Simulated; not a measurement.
# C54H38: one molecule under many settings, part 2 of 3

Gaussian basis; the settings change from run to run.

### Step 3. wPBEh/6-31G*

Options: charge +1, multiplicity 2, coordinates scaled by 0.92, density fitting with def2-universal-jkfit, a point charge of -1.00 e beside it.

The input, in.yaml:

```yaml
crystal:
  periodic: [false, false, false]
  atoms:
    - {symbol: C, position_ang: [-17.289878, 0.120240, 0.206024]}
    - {symbol: C, position_ang: [-16.653489, -0.544730, -0.700904]}
    - {symbol: C, position_ang: [-15.364574, -0.548897, -0.718795]}
    - {symbol: C, position_ang: [-14.680189, 0.111188, 0.169781]}
    - {symbol: C, position_ang: [-13.316125, 0.106304, 0.150949]}
    - {symbol: C, position_ang: [-12.625491, 0.142428, 1.252711]}
    - {symbol: C, position_ang: [-11.339852, 0.136905, 1.235106]}
    - {symbol: C, position_ang: [-10.679460, 0.096101, 0.114729]}
    - {symbol: C, position_ang: [-9.317170, 0.090170, 0.096266]}
    - {symbol: C, position_ang: [-8.656396, -0.537934, -0.831885]}
    - {symbol: C, position_ang: [-7.370993, -0.544100, -0.848996]}
    - {symbol: C, position_ang: [-6.680137, 0.076516, 0.062054]}
    - {symbol: C, position_ang: [-5.318182, 0.068076, 0.045388]}
    - {symbol: C, position_ang: [-4.655715, 0.041666, -1.073838]}
    - {symbol: C, position_ang: [-3.370349, 0.033295, -1.089151]}
    - {symbol: C, position_ang: [-2.680611, 0.049210, 0.013866]}
    - {symbol: C, position_ang: [-1.318587, 0.037941, -0.001906]}
    - {symbol: C, position_ang: [-0.657979, -0.568646, -0.944210]}
    - {symbol: C, position_ang: [0.627373, -0.580665, -0.958260]}
    - {symbol: C, position_ang: [1.319077, 0.012377, -0.029822]}
    - {symbol: C, position_ang: [2.681109, -0.002796, -0.042794]}
    - {symbol: C, position_ang: [3.366806, -0.019825, 1.062482]}
    - {symbol: C, position_ang: [4.652125, -0.037145, 1.050795]}
    - {symbol: C, position_ang: [5.317817, -0.034719, -0.066843]}
    - {symbol: C, position_ang: [6.680024, -0.052151, -0.078874]}
    - {symbol: C, position_ang: [7.355835, 0.559818, -1.006971]}
    - {symbol: C, position_ang: [8.641299, 0.544559, -1.016948]}
    - {symbol: C, position_ang: [9.316790, -0.086069, -0.101305]}
    - {symbol: C, position_ang: [10.679079, -0.103377, -0.112401]}
    - {symbol: C, position_ang: [11.364437, 0.912355, -0.549757]}
    - {symbol: C, position_ang: [12.650093, 0.896033, -0.559348]}
    - {symbol: C, position_ang: [13.315891, -0.136408, -0.132106]}
    - {symbol: C, position_ang: [14.679962, -0.153388, -0.141938]}
    - {symbol: C, position_ang: [15.350997, 0.448679, -1.080242]}
    - {symbol: C, position_ang: [16.639828, 0.433171, -1.089472]}
    - {symbol: C, position_ang: [17.290417, -0.185847, -0.160485]}
    - {symbol: C, position_ang: [16.637891, -0.788586, 0.777827]}
    - {symbol: C, position_ang: [15.349083, -0.772202, 0.786787]}
    - {symbol: C, position_ang: [12.630916, -1.152035, 0.305010]}
    - {symbol: C, position_ang: [11.345264, -1.136080, 0.314699]}
    - {symbol: C, position_ang: [8.640966, -0.699465, 0.825724]}
    - {symbol: C, position_ang: [7.355601, -0.681794, 0.837505]}
    - {symbol: C, position_ang: [4.632136, -0.015364, -1.172162]}
    - {symbol: C, position_ang: [3.346709, -0.001593, -1.160407]}
    - {symbol: C, position_ang: [0.658771, 0.619460, 0.912310]}
    - {symbol: C, position_ang: [-0.626541, 0.632316, 0.925501]}
    - {symbol: C, position_ang: [-3.343539, 0.075215, 1.133010]}
    - {symbol: C, position_ang: [-4.628852, 0.085299, 1.148436]}
    - {symbol: C, position_ang: [-7.340682, 0.704701, 0.990251]}
    - {symbol: C, position_ang: [-8.626066, 0.711804, 1.006539]}
    - {symbol: C, position_ang: [-11.370671, 0.060655, -0.987089]}
    - {symbol: C, position_ang: [-12.656335, 0.065105, -0.969364]}
    - {symbol: C, position_ang: [-15.334987, 0.776103, 1.076827]}
    - {symbol: C, position_ang: [-16.623890, 0.780741, 1.094850]}
    - {symbol: H, position_ang: [-18.302309, 0.123806, 0.220113]}
    - {symbol: H, position_ang: [-17.165889, -1.072930, -1.397506]}
    - {symbol: H, position_ang: [-14.875788, -1.094313, -1.418473]}
    - {symbol: H, position_ang: [-13.108051, 0.139851, 2.143005]}
    - {symbol: H, position_ang: [-10.833880, 0.129631, 2.112194]}
    - {symbol: H, position_ang: [-9.162334, -1.061739, -1.535124]}
    - {symbol: H, position_ang: [-6.888404, -1.072355, -1.565235]}
    - {symbol: H, position_ang: [-5.160501, 0.063685, -1.951119]}
    - {symbol: H, position_ang: [-2.887374, 0.049074, -1.978678]}
    - {symbol: H, position_ang: [-1.163958, -1.071638, -1.662406]}
    - {symbol: H, position_ang: [1.108946, -1.091701, -1.687539]}
    - {symbol: H, position_ang: [2.879851, -0.038132, 1.949913]}
    - {symbol: H, position_ang: [5.154803, -0.035497, 1.929568]}
    - {symbol: H, position_ang: [6.861743, 1.073135, -1.726463]}
    - {symbol: H, position_ang: [9.135711, 1.018634, -1.762688]}
    - {symbol: H, position_ang: [10.878490, 1.745873, -0.857259]}
    - {symbol: H, position_ang: [13.152535, 1.717042, -0.873987]}
    - {symbol: H, position_ang: [14.851584, 0.914916, -1.827560]}
    - {symbol: H, position_ang: [17.141086, 0.901869, -1.834403]}
    - {symbol: H, position_ang: [18.302826, -0.198578, -0.167697]}
    - {symbol: H, position_ang: [17.137923, -1.269598, 1.515702]}
    - {symbol: H, position_ang: [14.848847, -1.226088, 1.541138]}
    - {symbol: H, position_ang: [13.117138, -1.985673, 0.611770]}
    - {symbol: H, position_ang: [10.843219, -1.957102, 0.629874]}
    - {symbol: H, position_ang: [9.135616, -1.186210, 1.563087]}
    - {symbol: H, position_ang: [6.860800, -1.182541, 1.565306]}
    - {symbol: H, position_ang: [5.118540, -0.029101, -2.059957]}
    - {symbol: H, position_ang: [2.844216, 0.028770, -2.038805]}
    - {symbol: H, position_ang: [1.165497, 1.120881, 1.631134]}
    - {symbol: H, position_ang: [-1.107362, 1.144875, 1.654136]}
    - {symbol: H, position_ang: [-2.839750, 0.052044, 2.010738]}
    - {symbol: H, position_ang: [-5.112696, 0.070211, 2.037574]}
    - {symbol: H, position_ang: [-6.834159, 1.227679, 1.693728]}
    - {symbol: H, position_ang: [-9.108136, 1.240732, 1.722584]}
    - {symbol: H, position_ang: [-10.888964, 0.064060, -1.877758]}
    - {symbol: H, position_ang: [-13.163155, 0.071466, -1.846067]}
    - {symbol: H, position_ang: [-14.823179, 1.318046, 1.762620]}
    - {symbol: H, position_ang: [-17.113070, 1.312319, 1.805394]}
basis:
  gaussian: {orbitals: "6-31G*", fitting: {mean_field: def2-universal-jkfit}, point_charges: [{charge: -1.00, position_ang: [21.408, 0.470, -0.403]}]}
total_charge: 1
magnetization: {spin_polarized: true, initial_magnetization: 1}
hamiltonian: {xc: {name: wPBEh}}
scf: {omitted_lower_state_checks: [starts]}
output: {forces: true}
```

Command:

```bash
> dft run in.yaml --threads 4 --pin off --events-out ev --progress --plain --max-ram 66560MiB --backend cuda --devices 0, --max-vram 37GiB
```

Standard output:

```text
Functional definition: wPBEh
  name "wPBEh"
  cite "Heyd, Scuseria & Ernzerhof, J. Chem. Phys. 118, 8207 (2003) doi:10.1063/1.1564060"
  cite "Krukau, Vydrov, Izmaylov & Scuseria, J. Chem. Phys. 125, 224106 (2006) doi:10.1063/1.2404663"
  cite "Heyd & Scuseria, J. Chem. Phys. 120, 7274 (2004) doi:10.1063/1.1668634"
  cite "Ernzerhof & Perdew, J. Chem. Phys. 109, 3313 (1998) doi:10.1063/1.476928"
  cite "Perdew, Burke & Ernzerhof, Phys. Rev. Lett. 77, 3865 (1996) doi:10.1103/PhysRevLett.77.3865"
  parent pbe
  parameter a = 0.25
  parameter omega = 0.11/bohr
  exchange = wpbe_x - a*pbe_x_sr(omega) + a*exact_x_sr(omega)
  correlation = pbe_c
these checks for a lower state are left out or cut short: starts
4734 factors; integrals over basis functions are off by at most 5.0e-2 eV
4734 factors; integrals over basis functions are off by at most 1.9e-7 eV
mean field evaluation 1: about -56467.5630 eV, gradient 1.1e2 eV
mean field evaluation 2: about -56468.9057 eV, gradient 1.1e2 eV
mean field evaluation 4: about -56525.8164 eV, gradient 1.7e1 eV
mean field evaluation 8: about -56528.1924 eV, gradient 3.0e0 eV
mean field evaluation 16: about -56528.3796 eV, gradient 2.0e-2 eV
mean field -56528.37958437 eV, -2077.3796334138 hartree, gradient 4.9e-5 eV, S^2 0.753644; 0 other end points of the search recorded, 0 dependent functions left out
the calculation of the forces begins
reference -56528.37968444 eV, -2077.3796370911 hartree; 181, 180 occupied and 705, 706 virtual orbitals, 4734 factors
Total energy: -56528.37968444 eV, -2077.3796370911 hartree
Atom 0 at   -17.289878     0.120240     0.206024 Å, force    -3.584146     0.013908     0.052240 eV/Å
Atom 1 at   -16.653489    -0.544730    -0.700904 Å, force    -1.873452    -1.834307    -2.480241 eV/Å
Atom 2 at   -15.364574    -0.548897    -0.718795 Å, force     1.609618    -1.578751    -2.305789 eV/Å
Atom 3 at   -14.680189     0.111188     0.169781 Å, force     1.408919    -0.004255    -0.021476 eV/Å
Atom 4 at   -13.316125     0.106304     0.150949 Å, force    -1.567213     0.006243     0.022106 eV/Å
Atom 5 at   -12.625491     0.142428     1.252711 Å, force    -1.565552     0.195091     2.853348 eV/Å
Atom 6 at   -11.339852     0.136905     1.235106 Å, force     1.668241     0.212210     2.802481 eV/Å
Atom 7 at   -10.679460     0.096101     0.114729 Å, force     1.567633    -0.004288    -0.022822 eV/Å
Atom 8 at    -9.317170     0.090170     0.096266 Å, force    -1.636357     0.010128     0.020816 eV/Å
Atom 9 at    -8.656396    -0.537934    -0.831885 Å, force    -1.600114    -1.522470    -2.419476 eV/Å
Atom 10 at    -7.370993    -0.544100    -0.848996 Å, force     1.544351    -1.511871    -2.471104 eV/Å
Atom 11 at    -6.680137     0.076516     0.062054 Å, force     1.630460    -0.005623    -0.022824 eV/Å
Atom 12 at    -5.318182     0.068076     0.045388 Å, force    -1.667221     0.014667     0.018192 eV/Å
Atom 13 at    -4.655715     0.041666    -1.073838 Å, force    -1.584291    -0.161891    -2.879867 eV/Å
Atom 14 at    -3.370349     0.033295    -1.089151 Å, force     1.530028    -0.188902    -2.906057 eV/Å
Atom 15 at    -2.680611     0.049210     0.013866 Å, force     1.654272    -0.008838    -0.021769 eV/Å
Atom 16 at    -1.318587     0.037941    -0.001906 Å, force    -1.690453     0.018958     0.015938 eV/Å
Atom 17 at    -0.657979    -0.568646    -0.944210 Å, force    -1.569959    -1.464883    -2.505063 eV/Å
Atom 18 at     0.627373    -0.580665    -0.958260 Å, force     1.505072    -1.473426    -2.558513 eV/Å
Atom 19 at     1.319077     0.012377    -0.029822 Å, force     1.716925    -0.013885    -0.020427 eV/Å
Atom 20 at     2.681109    -0.002796    -0.042794 Å, force    -1.721863     0.024008     0.014092 eV/Å
Atom 21 at     3.366806    -0.019825     1.062482 Å, force    -1.481217     0.119174     2.956154 eV/Å
Atom 22 at     4.652125    -0.037145     1.050795 Å, force     1.544964    -0.184629     2.950143 eV/Å
Atom 23 at     5.317817    -0.034719    -0.066843 Å, force     1.805901    -0.020773    -0.017035 eV/Å
Atom 24 at     6.680024    -0.052151    -0.078874 Å, force    -1.841543     0.024044     0.014018 eV/Å
Atom 25 at     7.355835     0.559818    -1.006971 Å, force    -1.429732     1.578136    -2.571323 eV/Å
Atom 26 at     8.641299     0.544559    -1.016948 Å, force     1.428217     1.834799    -2.453148 eV/Å
Atom 27 at     9.316790    -0.086069    -0.101305 Å, force     2.026112    -0.026184    -0.017923 eV/Å
Atom 28 at    10.679079    -0.103377    -0.112401 Å, force    -2.111857     0.027652     0.015033 eV/Å
Atom 29 at    11.364437     0.912355    -0.549757 Å, force    -1.211840     2.861312    -1.382780 eV/Å
Atom 30 at    12.650093     0.896033    -0.559348 Å, force     1.193380     2.928436    -1.466237 eV/Å
Atom 31 at    13.315891    -0.136408    -0.132106 Å, force     2.496010    -0.033987    -0.015073 eV/Å
Atom 32 at    14.679962    -0.153388    -0.141938 Å, force    -2.288164     0.033378     0.009635 eV/Å
Atom 33 at    15.350997     0.448679    -1.080242 Å, force    -1.186180     1.992433    -2.596485 eV/Å
Atom 34 at    16.639828     0.433171    -1.089472 Å, force     1.299328     1.913570    -3.005004 eV/Å
Atom 35 at    17.290417    -0.185847    -0.160485 Å, force     4.021590    -0.075244    -0.012309 eV/Å
Atom 36 at    16.637891    -0.788586     0.777827 Å, force     1.278905    -1.922762     2.937884 eV/Å
Atom 37 at    15.349083    -0.772202     0.786787 Å, force    -1.208761    -1.979664     2.638196 eV/Å
Atom 38 at    12.630916    -1.152035     0.305010 Å, force     1.135606    -2.952882     1.444752 eV/Å
Atom 39 at    11.345264    -1.136080     0.314699 Å, force    -1.260718    -2.834430     1.399719 eV/Å
Atom 40 at     8.640966    -0.699465     0.825724 Å, force     1.422376    -1.872330     2.426814 eV/Å
Atom 41 at     7.355601    -0.681794     0.837505 Å, force    -1.425976    -1.542043     2.595193 eV/Å
Atom 42 at     4.632136    -0.015364    -1.172162 Å, force     1.494520     0.150228    -2.978679 eV/Å
Atom 43 at     3.346709    -0.001593    -1.160407 Å, force    -1.536243    -0.079689    -2.929029 eV/Å
Atom 44 at     0.658771     0.619460     0.912310 Å, force     1.586478     1.448777     2.522156 eV/Å
Atom 45 at    -0.626541     0.632316     0.925501 Å, force    -1.487428     1.500642     2.533616 eV/Å
Atom 46 at    -3.343539     0.075215     1.133010 Å, force     1.602023     0.170286     2.868085 eV/Å
Atom 47 at    -4.628852     0.085299     1.148436 Å, force    -1.512440     0.187540     2.916953 eV/Å
Atom 48 at    -7.340682     0.704701     0.990251 Å, force     1.623650     1.498722     2.427492 eV/Å
Atom 49 at    -8.626066     0.711804     1.006539 Å, force    -1.521265     1.542085     2.456613 eV/Å
Atom 50 at   -11.370671     0.060655    -0.987089 Å, force     1.588749    -0.223226    -2.847176 eV/Å
Atom 51 at   -12.656335     0.065105    -0.969364 Å, force    -1.643093    -0.181493    -2.810586 eV/Å
Atom 52 at   -15.334987     0.776103     1.076827 Å, force     1.683058     1.567671     2.261774 eV/Å
Atom 53 at   -16.623890     0.780741     1.094850 Å, force    -1.792523     1.845510     2.527770 eV/Å
Atom 54 at   -18.302309     0.123806     0.220113 Å, force    -3.352651     0.011423     0.046740 eV/Å
Atom 55 at   -17.165889    -1.072930    -1.397506 Å, force    -1.686336    -1.732442    -2.279970 eV/Å
Atom 56 at   -14.875788    -1.094313    -1.418473 Å, force     1.571382    -1.808789    -2.306482 eV/Å
Atom 57 at   -13.108051     0.139851     2.143005 Å, force    -1.562034    -0.022244     2.934588 eV/Å
Atom 58 at   -10.833880     0.129631     2.112194 Å, force     1.631809    -0.036034     2.906901 eV/Å
Atom 59 at    -9.162334    -1.061739    -1.535124 Å, force    -1.634910    -1.746318    -2.321679 eV/Å
Atom 60 at    -6.888404    -1.072355    -1.565235 Å, force     1.556376    -1.764441    -2.376733 eV/Å
Atom 61 at    -5.160501     0.063685    -1.951119 Å, force    -1.629931     0.084675    -2.910091 eV/Å
Atom 62 at    -2.887374     0.049074    -1.978678 Å, force     1.554220     0.066658    -2.956913 eV/Å
Atom 63 at    -1.163958    -1.071638    -1.662406 Å, force    -1.627635    -1.680578    -2.372444 eV/Å
Atom 64 at     1.108946    -1.091701    -1.687539 Å, force     1.546138    -1.711165    -2.414505 eV/Å
Atom 65 at     2.879851    -0.038132     1.949913 Å, force    -1.561939    -0.059188     2.943937 eV/Å
Atom 66 at     5.154803    -0.035497     1.929568 Å, force     1.613419     0.010611     2.920740 eV/Å
Atom 67 at     6.861743     1.073135    -1.726463 Å, force    -1.577128     1.695880    -2.381470 eV/Å
Atom 68 at     9.135711     1.018634    -1.762688 Å, force     1.581091     1.574915    -2.461773 eV/Å
Atom 69 at    10.878490     1.745873    -0.857259 Å, force    -1.540437     2.761110    -0.995404 eV/Å
Atom 70 at    13.152535     1.717042    -0.873987 Å, force     1.612484     2.690364    -1.018325 eV/Å
Atom 71 at    14.851584     0.914916    -1.827560 Å, force    -1.593397     1.555496    -2.496782 eV/Å
Atom 72 at    17.141086     0.901869    -1.834403 Å, force     1.708150     1.497579    -2.401854 eV/Å
Atom 73 at    18.302826    -0.198578    -0.167697 Å, force     3.523007     0.030255    -0.051463 eV/Å
Atom 74 at    17.137923    -1.269598     1.515702 Å, force     1.678058    -1.537056     2.402497 eV/Å
Atom 75 at    14.848847    -1.226088     1.541138 Å, force    -1.601298    -1.513317     2.520623 eV/Å
Atom 76 at    13.117138    -1.985673     0.611770 Å, force     1.560174    -2.731070     0.996176 eV/Å
Atom 77 at    10.843219    -1.957102     0.629874 Å, force    -1.595304    -2.721625     1.018511 eV/Å
Atom 78 at     9.135616    -1.186210     1.563087 Å, force     1.581654    -1.615119     2.435460 eV/Å
Atom 79 at     6.860800    -1.182541     1.565306 Å, force    -1.579566    -1.655493     2.408335 eV/Å
Atom 80 at     5.118540    -0.029101    -2.059957 Å, force     1.559313    -0.048111    -2.949417 eV/Å
Atom 81 at     2.844216     0.028770    -2.038805 Å, force    -1.614065     0.097283    -2.915119 eV/Å
Atom 82 at     1.165497     1.120881     1.631134 Å, force     1.629622     1.680707     2.380845 eV/Å
Atom 83 at    -1.107362     1.144875     1.654136 Å, force    -1.544232     1.711386     2.405878 eV/Å
Atom 84 at    -2.839750     0.052044     2.010738 Å, force     1.622938    -0.090079     2.919243 eV/Å
Atom 85 at    -5.112696     0.070211     2.037574 Å, force    -1.560887    -0.062579     2.948178 eV/Å
Atom 86 at    -6.834159     1.227679     1.693728 Å, force     1.635266     1.747789     2.335188 eV/Å
Atom 87 at    -9.108136     1.240732     1.722584 Å, force    -1.556177     1.762853     2.363295 eV/Å
Atom 88 at   -10.888964     0.064060    -1.877758 Å, force     1.551980     0.023399    -2.950730 eV/Å
Atom 89 at   -13.163155     0.071466    -1.846067 Å, force    -1.641589     0.034449    -2.890155 eV/Å
Atom 90 at   -14.823179     1.318046     1.762620 Å, force     1.647107     1.797342     2.261276 eV/Å
Atom 91 at   -17.113070     1.312319     1.805394 Å, force    -1.610992     1.744833     2.326744 eV/Å
Dipole moment:     6.588392    -0.036856    -0.085447 e Å
Checks for a lower state left out: starts
```

It took 29 s on 1 × H100 (card shared with other runs) with 4 threads of AMD EPYC 7R13, shared host; peak host memory 5.3 GiB.

Largest force 4.022 eV/Å, ⟨S²⟩ 0.754.

(Continued in part 3 of 3.)
